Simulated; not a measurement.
# CH2FNSi: a spread of methods and bases, part 2 of 2

Gaussian basis; the settings change from run to run.

**7. r2SCAN/def2-TZVP**

Set apart from the defaults: unrestricted orbitals, density fitting with cc-pVTZ-jkfit, D3(BJ) dispersion, the search for lower states set to full.

in.yaml reads:

```yaml
crystal:
  periodic: [false, false, false]
  atoms:
    - {symbol: F, position_ang: [1.859255, -0.343984, -0.757272]}
    - {symbol: Si, position_ang: [0.285768, -0.206877, -0.605858]}
    - {symbol: C, position_ang: [-0.466674, 0.494272, 0.814747]}
    - {symbol: N, position_ang: [-0.480569, -0.796516, 0.859993]}
    - {symbol: H, position_ang: [-0.321410, -0.404230, -1.925232]}
    - {symbol: H, position_ang: [-0.834270, 1.193336, 1.567522]}
basis:
  gaussian: {orbitals: def2-TZVP, fitting: {mean_field: cc-pVTZ-jkfit}}
magnetization: {spin_polarized: true, initial_magnetization: 0}
hamiltonian: {xc: {name: r2SCAN}, dispersion: d3bj}
scf: {lower_state_search: full}
output: {forces: true}
```

Launch:

```
> dft run in.yaml --threads 2 --pin off --events-out ev --progress --plain --max-ram 4352MiB
```

Log:

```text
Warning: the engine holds no damping parameters fitted to this dispersion correction and functional, so the run takes those fitted to r2scan beside the three-body term, which d3bj leaves out (hamiltonian.dispersion, under Limitations)
Functional definition: r2SCAN
  name "r2SCAN"
  cite "Furness, Kaplan, Ning, Perdew & Sun, J. Phys. Chem. Lett. 11, 8208 (2020) doi:10.1021/acs.jpclett.0c02405"
  cite "Furness, Kaplan, Ning, Perdew & Sun, J. Phys. Chem. Lett. 11, 9248 (2020) doi:10.1021/acs.jpclett.0c03077"
  parent r2scan
  parameter k0 = 0.174
  parameter k1 = 0.065
  parameter a1 = 4.9479
  exchange = r2scan_x(k0 = k0, k1 = k1, a1 = a1)
  correlation = r2scan_c
418 factors; integrals over basis functions are off by at most 8.4e-1 eV
mean field evaluation 1: about -13145.4749 eV, gradient 4.4e1 eV
mean field evaluation 2: about -13145.4752 eV, gradient 4.4e1 eV
mean field evaluation 4: about -13151.4372 eV, gradient 2.0e1 eV
mean field evaluation 8: about -13153.1751 eV, gradient 3.4e-1 eV
mean field evaluation 16: about -13153.1768 eV, gradient 3.2e-5 eV
mean field -13153.17677648 eV, -483.3703309923 hartree, gradient 3.2e-5 eV, S^2 0.000000; 0 other end points of the search recorded, 0 dependent functions left out
the calculation of the forces begins
reference -13153.17678821 eV, -483.3703314232 hartree; 19, 19 occupied and 123, 123 virtual orbitals, 418 factors
Total energy: -13153.20348466 eV, -483.3713124996 hartree
Atom 0 at     1.859255    -0.343984    -0.757272 Å, force     0.068852    -0.025933     0.012956 eV/Å
Atom 1 at     0.285768    -0.206877    -0.605858 Å, force     0.022032     0.081564    -0.220045 eV/Å
Atom 2 at    -0.466674     0.494272     0.814747 Å, force    -0.013504     0.247466    -0.002151 eV/Å
Atom 3 at    -0.480569    -0.796516     0.859993 Å, force    -0.061344    -0.303565     0.143599 eV/Å
Atom 4 at    -0.321410    -0.404230    -1.925232 Å, force    -0.001208    -0.016303     0.022218 eV/Å
Atom 5 at    -0.834270     1.193336     1.567522 Å, force    -0.014828     0.016772     0.043423 eV/Å
Dipole moment:    -0.133479     0.315741    -0.179185 e Å
```

Wall time 6 s (2 threads of Arm Neoverse V1, shared host); peak memory 0.27 GiB.

Largest force 0.341 eV/Å, dipole 1.86 D, ⟨S²⟩ 0.000.

**8. revPBE0/def2-SVP**

Options: density fitting with cc-pVTZ-jkfit, high accuracy.

in.yaml, as its differences from that of step 7:

```diff
@@ -10,6 +10,5 @@
 basis:
-  gaussian: {orbitals: def2-TZVP, fitting: {mean_field: cc-pVTZ-jkfit}}
-magnetization: {spin_polarized: true, initial_magnetization: 0}
-hamiltonian: {xc: {name: r2SCAN}, dispersion: d3bj}
-scf: {lower_state_search: full}
+  gaussian: {orbitals: def2-SVP, fitting: {mean_field: cc-pVTZ-jkfit}}
+hamiltonian: {xc: {name: revPBE0}}
+accuracy: high
 output: {forces: true}
```

The command is unchanged.

Log:

```text
Functional definition: revPBE0
  name "revPBE0"
  cite "Zhang & Yang, Phys. Rev. Lett. 80, 890 (1998) doi:10.1103/PhysRevLett.80.890"
  cite "Adamo & Barone, J. Chem. Phys. 110, 6158 (1999) doi:10.1063/1.478522"
  cite "Perdew, Burke & Ernzerhof, Phys. Rev. Lett. 77, 3865 (1996) doi:10.1103/PhysRevLett.77.3865"
  parameter a = 0.25
  parameter kappa = 1.245
  parameter beta = 0.06672455060314922
  exchange = (1 - a)*pbe_x(kappa = kappa, mu = beta*pi^2/3) + a*exact_x
  correlation = pbe_c(beta = beta)
418 factors; integrals over basis functions are off by at most 1.5e-1 eV
mean field evaluation 1: about -13138.3126 eV, gradient 4.6e1 eV
mean field evaluation 2: about -13130.7446 eV, gradient 7.2e1 eV
mean field evaluation 4: about -13142.8698 eV, gradient 5.0e0 eV
mean field evaluation 8: about -13142.9201 eV, gradient 9.1e-2 eV
mean field evaluation 16: about -13142.9201 eV, gradient 7.1e-7 eV
mean field -13142.92012628 eV, -482.9934060497 hartree, gradient 2.7e-8 eV, S^2 0.000000; 0 other end points of the search recorded, 0 dependent functions left out
the calculation of the forces begins
reference -13142.92012882 eV, -482.9934061431 hartree; 19, 19 occupied and 51, 51 virtual orbitals, 418 factors
Total energy: -13142.92012882 eV, -482.9934061431 hartree
Atom 0 at     1.859255    -0.343984    -0.757272 Å, force     1.245678    -0.116513    -0.130776 eV/Å
Atom 1 at     0.285768    -0.206877    -0.605858 Å, force    -0.824225     0.179784    -0.458194 eV/Å
Atom 2 at    -0.466674     0.494272     0.814747 Å, force    -0.019164     0.103412     0.029908 eV/Å
Atom 3 at    -0.480569    -0.796516     0.859993 Å, force    -0.218887    -0.418182     0.411194 eV/Å
Atom 4 at    -0.321410    -0.404230    -1.925232 Å, force    -0.049389    -0.020861    -0.104868 eV/Å
Atom 5 at    -0.834270     1.193336     1.567522 Å, force    -0.134013     0.272361     0.252736 eV/Å
Dipole moment:    -0.141538     0.314947    -0.194535 e Å
```

Wall time 1.8 s (2 threads of Arm Neoverse V1, shared host).

Largest force 1.258 eV/Å, dipole 1.90 D.

**9. CAM-B3LYP/def2-TZVPD**

This run has coordinates scaled by 0.92, D3(BJ) dispersion.

in.yaml reads:

```yaml
crystal:
  periodic: [false, false, false]
  atoms:
    - {symbol: F, position_ang: [1.710514, -0.316465, -0.696690]}
    - {symbol: Si, position_ang: [0.262906, -0.190327, -0.557389]}
    - {symbol: C, position_ang: [-0.429340, 0.454730, 0.749567]}
    - {symbol: N, position_ang: [-0.442124, -0.732795, 0.791193]}
    - {symbol: H, position_ang: [-0.295697, -0.371892, -1.771214]}
    - {symbol: H, position_ang: [-0.767528, 1.097869, 1.442120]}
basis:
  gaussian: {orbitals: def2-TZVPD}
hamiltonian: {xc: {name: CAM-B3LYP}, dispersion: d3bj}
```

Same command.

Log:

```text
Functional definition: CAM-B3LYP
  name "CAM-B3LYP"
  cite "Yanai, Tew & Handy, Chem. Phys. Lett. 393, 51 (2004) doi:10.1016/j.cplett.2004.06.011"
  cite "Iikura, Tsuneda, Yanai & Hirao, J. Chem. Phys. 115, 3540 (2001) doi:10.1063/1.1383587"
  cite "Becke, Phys. Rev. A 38, 3098 (1988) doi:10.1103/PhysRevA.38.3098"
  cite "Lee, Yang & Parr, Phys. Rev. B 37, 785 (1988) doi:10.1103/PhysRevB.37.785"
  cite "Vosko, Wilk & Nusair, Can. J. Phys. 58, 1200 (1980) doi:10.1139/p80-159"
  parameter alpha = 0.19
  parameter beta = 0.46
  parameter omega = 0.33/bohr
  parameter ac = 0.81
  # Exact exchange under (alpha + beta erf(omega r))/r, Becke's under what is left of 1/r.
  exchange = (1 - alpha - beta)*b88_x + beta*b88_x_sr(omega) + alpha*exact_x + beta*exact_x_lr(omega)
  correlation = (1 - ac)*vwn5_c + ac*lyp_c
936 factors; their error is unknown
319 factors; integrals over basis functions are off by at most 2.3e-5 eV
mean field evaluation 1: about -13146.6679 eV, gradient 6.0e1 eV
mean field evaluation 2: about -13144.0262 eV, gradient 7.0e1 eV
mean field evaluation 4: about -13153.2181 eV, gradient 4.1e0 eV
mean field evaluation 8: about -13153.2450 eV, gradient 6.4e-2 eV
mean field evaluation 16: about -13153.2517 eV, gradient 3.0e-5 eV
mean field -13153.25170088 eV, -483.3730844133 hartree, gradient 3.0e-5 eV, S^2 0.000000; 0 other end points of the search recorded, 0 dependent functions left out
reference -13153.25182167 eV, -483.3730888520 hartree; 19, 19 occupied and 156, 156 virtual orbitals, 936 factors
Total energy: -13153.33582435 eV, -483.3761758936 hartree
```

Wall time 3.4 s (2 threads of Arm Neoverse V1, shared host); peak memory 0.41 GiB.

**10. wPBEh/aug-pcseg-2**

Set apart from the defaults: multiplicity 3.

in.yaml reads:

```yaml
crystal:
  periodic: [false, false, false]
  atoms:
    - {symbol: F, position_ang: [1.859255, -0.343984, -0.757272]}
    - {symbol: Si, position_ang: [0.285768, -0.206877, -0.605858]}
    - {symbol: C, position_ang: [-0.466674, 0.494272, 0.814747]}
    - {symbol: N, position_ang: [-0.480569, -0.796516, 0.859993]}
    - {symbol: H, position_ang: [-0.321410, -0.404230, -1.925232]}
    - {symbol: H, position_ang: [-0.834270, 1.193336, 1.567522]}
basis:
  gaussian: {orbitals: aug-pcseg-2}
magnetization: {spin_polarized: true, initial_magnetization: 2}
hamiltonian: {xc: {name: wPBEh}}
output: {forces: true}
```

Launched as before.

Log:

```text
Functional definition: wPBEh
  name "wPBEh"
  cite "Heyd, Scuseria & Ernzerhof, J. Chem. Phys. 118, 8207 (2003) doi:10.1063/1.1564060"
  cite "Krukau, Vydrov, Izmaylov & Scuseria, J. Chem. Phys. 125, 224106 (2006) doi:10.1063/1.2404663"
  cite "Heyd & Scuseria, J. Chem. Phys. 120, 7274 (2004) doi:10.1063/1.1668634"
  cite "Ernzerhof & Perdew, J. Chem. Phys. 109, 3313 (1998) doi:10.1063/1.476928"
  cite "Perdew, Burke & Ernzerhof, Phys. Rev. Lett. 77, 3865 (1996) doi:10.1103/PhysRevLett.77.3865"
  parent pbe
  parameter a = 0.25
  parameter omega = 0.11/bohr
  exchange = wpbe_x - a*pbe_x_sr(omega) + a*exact_x_sr(omega)
  correlation = pbe_c
1045 factors; their error is unknown
126 factors; integrals over basis functions are off by at most 2.6e-6 eV
mean field evaluation 1: about -13137.6647 eV, gradient 4.3e1 eV
mean field evaluation 2: about -13108.7929 eV, gradient 8.1e1 eV
mean field evaluation 4: about -13145.2418 eV, gradient 9.1e0 eV
mean field evaluation 8: about -13145.5591 eV, gradient 1.7e-1 eV
mean field evaluation 16: about -13145.6046 eV, gradient 9.4e-4 eV
mean field -13145.60458016 eV, -483.0920579100 hartree, gradient 2.9e-5 eV, S^2 2.010325; 0 other end points of the search recorded, 0 dependent functions left out
the calculation of the forces begins
reference -13145.60466310 eV, -483.0920609582 hartree; 20, 18 occupied and 214, 216 virtual orbitals, 1045 factors
Total energy: -13145.60466310 eV, -483.0920609582 hartree
Atom 0 at     1.859255    -0.343984    -0.757272 Å, force    -0.362975     0.060102    -0.075626 eV/Å
Atom 1 at     0.285768    -0.206877    -0.605858 Å, force     0.425479    -0.837838    -0.211366 eV/Å
Atom 2 at    -0.466674     0.494272     0.814747 Å, force    -0.941637     3.257321     2.256141 eV/Å
Atom 3 at    -0.480569    -0.796516     0.859993 Å, force     0.550802    -2.940562    -1.155971 eV/Å
Atom 4 at    -0.321410    -0.404230    -1.925232 Å, force     0.076139     0.043061    -0.015069 eV/Å
Atom 5 at    -0.834270     1.193336     1.567522 Å, force     0.252192     0.417917    -0.798109 eV/Å
Dipole moment:    -0.074166     0.181816    -0.284784 e Å
```

Wall time 12 s (2 threads of Arm Neoverse V1, shared host); peak memory 0.68 GiB.

Largest force 4.073 eV/Å, dipole 1.66 D, ⟨S²⟩ 2.010.

**11. The runs in one table**

```tsv
level	charge	multiplicity	geometry	functions	energy (eV)	time
SPW92/6-31++G**	0	1	relaxed	92	-13082.883	0.9 s
wB97M-V/def2-SVP	0	1	relaxed	70	-13144.949	5.5 s
B97/def2-TZVPD	0	1	scaled	175	-13153.162	7 s
B3LYP/def2-TZVP	0	1	relaxed	142	-13157.166	2.1 s
r2SCAN0/STO-3G	0	1	shaken	26	-12985.926	1.7 s
r2SCAN/def2-TZVP	0	1	relaxed	142	-13153.203	6 s
revPBE0/def2-SVP	0	1	relaxed	70	-13142.920	1.8 s
CAM-B3LYP/def2-TZVPD	0	1	scaled	175	-13153.336	3.4 s
wPBEh/aug-pcseg-2	0	3	relaxed	234	-13145.605	12 s
```

**12. What came out**

The summary covers parts 1 to 2.

```
                                         quantity                    value
                                             runs                        9
                                         quickest   SPW92/6-31++G**, 0.9 s
                                          slowest  wPBEh/aug-pcseg-2, 12 s
spread of total energies, same state and geometry                  74.3 eV
                  dipole, same state and geometry           1.86 to 2.00 D
```

**Reading.** wPBEh/aug-pcseg-2 took 13 times as long as SPW92/6-31++G**. The jobs differ in tasks and options as well as level. The totals spread over 74 eV; they can't be compared across methods or bases. At the PBE0-D4/def2-TZVP geometry and in the same state, runs without warnings or point charges leave forces up to 1.26 eV/Å (revPBE0/def2-SVP), against 4.8 eV/Å where the atoms were moved. At that geometry and state the dipole changes by 8 % between the lowest and highest value.
